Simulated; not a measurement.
**HC2: one candidate of a structure search**

Aim: relax a trial structure of HC2 and see where it ends.

Method: DFT PBE+D3(BJ), scalar-relativistic, plane waves, PAW.

### Step 1. Starting point

The structure is tetragonal, space group P4/nmm (No. 129). The conventional cell has a = 3.056 Å, b = 3.056 Å, c = 6.164 Å, α = 90.00°, β = 90.00°, γ = 90.00°. H (site symmetry 4mm) is surrounded by 9 C at 2.23 to 2.27 Å. C (site symmetry 4mm) has 5 H at 2.23 Å in its first shell of neighbours. C (site symmetry -4m2) is surrounded by 4 C at 2.16 Å and 4 H at 2.27 Å.

As a file:

```
CELL_PARAMETERS angstrom
3.05617 0.00000 0.00000
0.00000 3.05617 0.00000
0.00000 0.00000 6.16407
ATOMIC_POSITIONS crystal
H 0.00000 0.50000 0.72675
H 0.50000 0.00000 0.27325
C 0.00000 0.50000 0.36496
C 0.50000 0.00000 0.63504
C 0.00000 0.00000 0.00000
C 0.50000 0.50000 0.00000
```

A structure generator made this guess: species swapped into a database cell of CeSe2 (P4/nmm, No. 129), with H on the Ce sites and C on the Se sites. Lengths come from tabulated atomic sizes and are only a guess.

### Step 2. A first look at the guess

Input file input.yaml:

```yaml
crystal:
  lattice:
    - [3.05616971, 0.0, 0.0]
    - [0.0, 3.05616971, 0.0]
    - [0.0, 0.0, 6.16406742]
  atoms:
    - { symbol: H, position: [0.0, 0.5, 0.72674578] }
    - { symbol: H, position: [0.5, 0.0, 0.27325422] }
    - { symbol: C, position: [0.0, 0.5, 0.36496058] }
    - { symbol: C, position: [0.5, 0.0, 0.63503942] }
    - { symbol: C, position: [0.0, 0.0, 0.0] }
    - { symbol: C, position: [0.5, 0.5, 0.0] }
basis:
  ecutwfc: 420
kpoints:
  mp_grid: { grid: [6, 6, 4] }
hamiltonian:
  xc: pbe
  dispersion: d3bj
scf:
  occupations: { method: gaussian, width: 0.1 }
  lower_state_search: "off"
output:
  forces: true
  stress: true
  eigenvalues: true
```

Started as:

```sh
$ dft run input.yaml --threads 1 --pin off --max-ram 2560MiB --backend cpu --events-out ev --progress --plain --runs-dir out
```

What it wrote, cut to the lines that bear on the results:

```text
[...]
SCF converged after 7 iterations
Free energy (F): -1013.775767 eV
[...]
E sigma→0 (E₀):  -1013.771058 eV
Entropy (-TS):   -0.009418 eV (-1.570 meV/atom)
Fermi energy:    3.290582 eV
[...]
--- Forces (eV/Å), atoms counted from 1 ---
  atom   1  H      0.00000000     0.00000000    -0.78728835
  atom   2  H      0.00000000     0.00000000     0.78728835
  atom   3  C      0.00000000     0.00000000     0.47194440
  atom   4  C      0.00000000     0.00000000    -0.47194440
  atom   5  C      0.00000000     0.00000000    -0.00000000
  atom   6  C      0.00000000     0.00000000     0.00000000
[...]
--- Stress (GPa, compression-positive) ---
      -38.685819       0.000000       0.000000
        0.000000     -38.685819       0.000000
        0.000000       0.000000     -25.312388
  P = ⅓ Tr σ = -34.2280 GPa (-342.280 kbar)
--- Band table (eV; the first three rows and the last of 30) ---
  k-point 0: bands = ["-10.5579", "-7.3746", "-6.0253", "-0.0751", "0.1402", "1.0962", "1.0962", "2.7889", "3.9491", "3.9491", "4.9676", "4.9737", "5.4843", "5.4843", "6.0436"]
[...]
```

Wall time 3.6 s (1 thread of Intel Xeon at 2.50GHz (Skylake/Cascade Lake), shared host); peak memory 0.33 GiB.

Read-out: pressure -34.2 GPa, largest force 0.79 eV/Å, gap on this mesh none (metal). A cheap, loose relaxation comes first.

### Step 3. Spin check on a coarse mesh

Input file input.yaml:

```yaml
crystal:
  lattice:
    - [3.05616971, 0.0, 0.0]
    - [0.0, 3.05616971, 0.0]
    - [0.0, 0.0, 6.16406742]
  atoms:
    - { symbol: H, position: [0.0, 0.5, 0.72674578] }
    - { symbol: H, position: [0.5, 0.0, 0.27325422] }
    - { symbol: C, position: [0.0, 0.5, 0.36496058], spin: 1.0 }
    - { symbol: C, position: [0.5, 0.0, 0.63503942], spin: 1.0 }
    - { symbol: C, position: [0.0, 0.0, 0.0], spin: 1.0 }
    - { symbol: C, position: [0.5, 0.5, 0.0], spin: 1.0 }
basis:
  ecutwfc: 420
kpoints:
  mp_grid: { grid: [6, 6, 4] }
hamiltonian:
  xc: pbe
  dispersion: d3bj
scf:
  occupations: { method: gaussian, width: 0.1 }
  lower_state_search: "off"
output:
  forces: true
  stress: true
  eigenvalues: true
  populations: true
magnetization:
  spin_polarized: true
```

Started as:

```sh
$ dft run input.yaml --threads 1 --pin off --max-ram 2560MiB --backend cpu --events-out ev --progress --plain --runs-dir out
```

What it wrote, cut to the lines that bear on the results:

```text
[...]
SCF converged after 19 iterations
Magnetization: -0.0000 μB (9.0000 up, 9.0000 down)
Absolute magnetization: 0.0000 μB (∫|ρ↑−ρ↓|, with the PAW one-centre terms)
Spin contamination: 0.0000 ħ² per cell (⟨S²⟩ above its minimum at these occupations)
[...]
--- Löwdin populations: 6 sites ---
  site symbol       q [e]    m [muB]
     0      H      0.7833     0.0000
     1      H      0.7833     0.0000
     2      C      4.1270     0.0000
     3      C      4.1270     0.0000
     4      C      4.0597    -0.0000
     5      C      4.0597    -0.0000
  spilling = 0.003341 (of n_electrons = 18.000000)
```

It took 18 s on 1 thread of Intel Xeon at 2.50GHz (Skylake/Cascade Lake), shared host; peak memory 0.35 GiB.

Per atom:

```csv
atom,Löwdin electrons
H1,0.78
H2,0.78
C3,4.13
C4,4.13
C5,4.06
C6,4.06
```

The same cell is solved with trial moments on C. The largest site moment that stays is 0.00 μB and the cell's total 0.00 μB. The workflow keeps spin only above 0.25 μB on a site, so the next run goes without spin.

(Continued in part 2 of 3.)
